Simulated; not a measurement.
This script makes a test of the smearing width of ZrCu, space group Pm-3m with the program through its Python package.

`run_smear.py`:
```python
"""Smearing width test for ZrCu."""

import csv

import dft as az


def main() -> None:
    lattice = az.Lattice.of(
        (3.25266, 0.0, 0.0),
        (0.0, 3.25266, 0.0),
        (0.0, 0.0, 3.25266),
    )
    sites = [
        ("Zr", (0.5, 0.5, 0.5)),
        ("Cu", (0.0, 0.0, 0.0)),
    ]
    zrcu = az.Crystal(lattice=lattice)
    for symbol, position in sites:
        zrcu = zrcu.atom(symbol, position)

    calc = (
        zrcu.calculation()
        .functional("pbe", dispersion="D3(BJ)")
        .basis(19 * az.Ha)
        .kpoints(spacing=0.26)
        .band_table()
    )

    rows = []
    for value in [0.25, 0.15, 0.1, 0.05, 0.025]:
        r = calc.occupations("gaussian", width=value).run(threads=1, backend="cpu").report
        rows.append((value, r["free_energy_ev"] / len(r["lattice"]["sites"]), r["n_iterations"], r["gap_by_band_count_ev"], r["n_kpoints"]))

    with open("smear.csv", "w", newline="") as handle:
        writer = csv.writer(handle)
        writer.writerow(["width (eV)", "F/atom (eV)", "iterations", "gap by band count (eV)", "k-points"])
        writer.writerows([round(v, 5) if isinstance(v, float) else v for v in row] for row in rows)

    # the last row is the reference
    for row in rows[:-1]:
        shift = 1000 * (row[1] - rows[-1][1])
        print(f"{row[0]}: {shift:+.2f} meV/atom" + ("  (within 1 meV)" if abs(shift) < 1 else ""))


if __name__ == "__main__":
    main()
```

From its runs, with one value withheld:

| width (eV) | F less the first row (meV/atom) |
| --- | --- |
| 0.025 | 0.00 |
| 0.05 | -1.34 |
| 0.1 | -5.36 |
| 0.15 | -10.62 |
| 0.25 | ? |

What is the missing value at a width of 0.25 eV?

For this scheme F falls about as the square of the width where the density of states is smooth. A straight line through the rows shown, against the width squared, has slope -479.2 meV/eV² and intercept -0.06 meV, which gives -30.01 meV at 0.25 eV. The run gave -25.15 meV, a miss of 4.86 meV, so the square law fits these rows poorly.

The run is spin-unpolarised. Dispersion corrections can be off by several per cent in the lattices of metals, and by several GPa in the pressure at a fixed cell. This cell is a computed structure, which may not be the phase found in nature.

Time and hardware: 6 timed runs behind this (inputs of 2 atoms) needed 0.51 to 3.3 s of wall time each (median 0.57 s), on one thread (processor not recorded). The program was a development build.
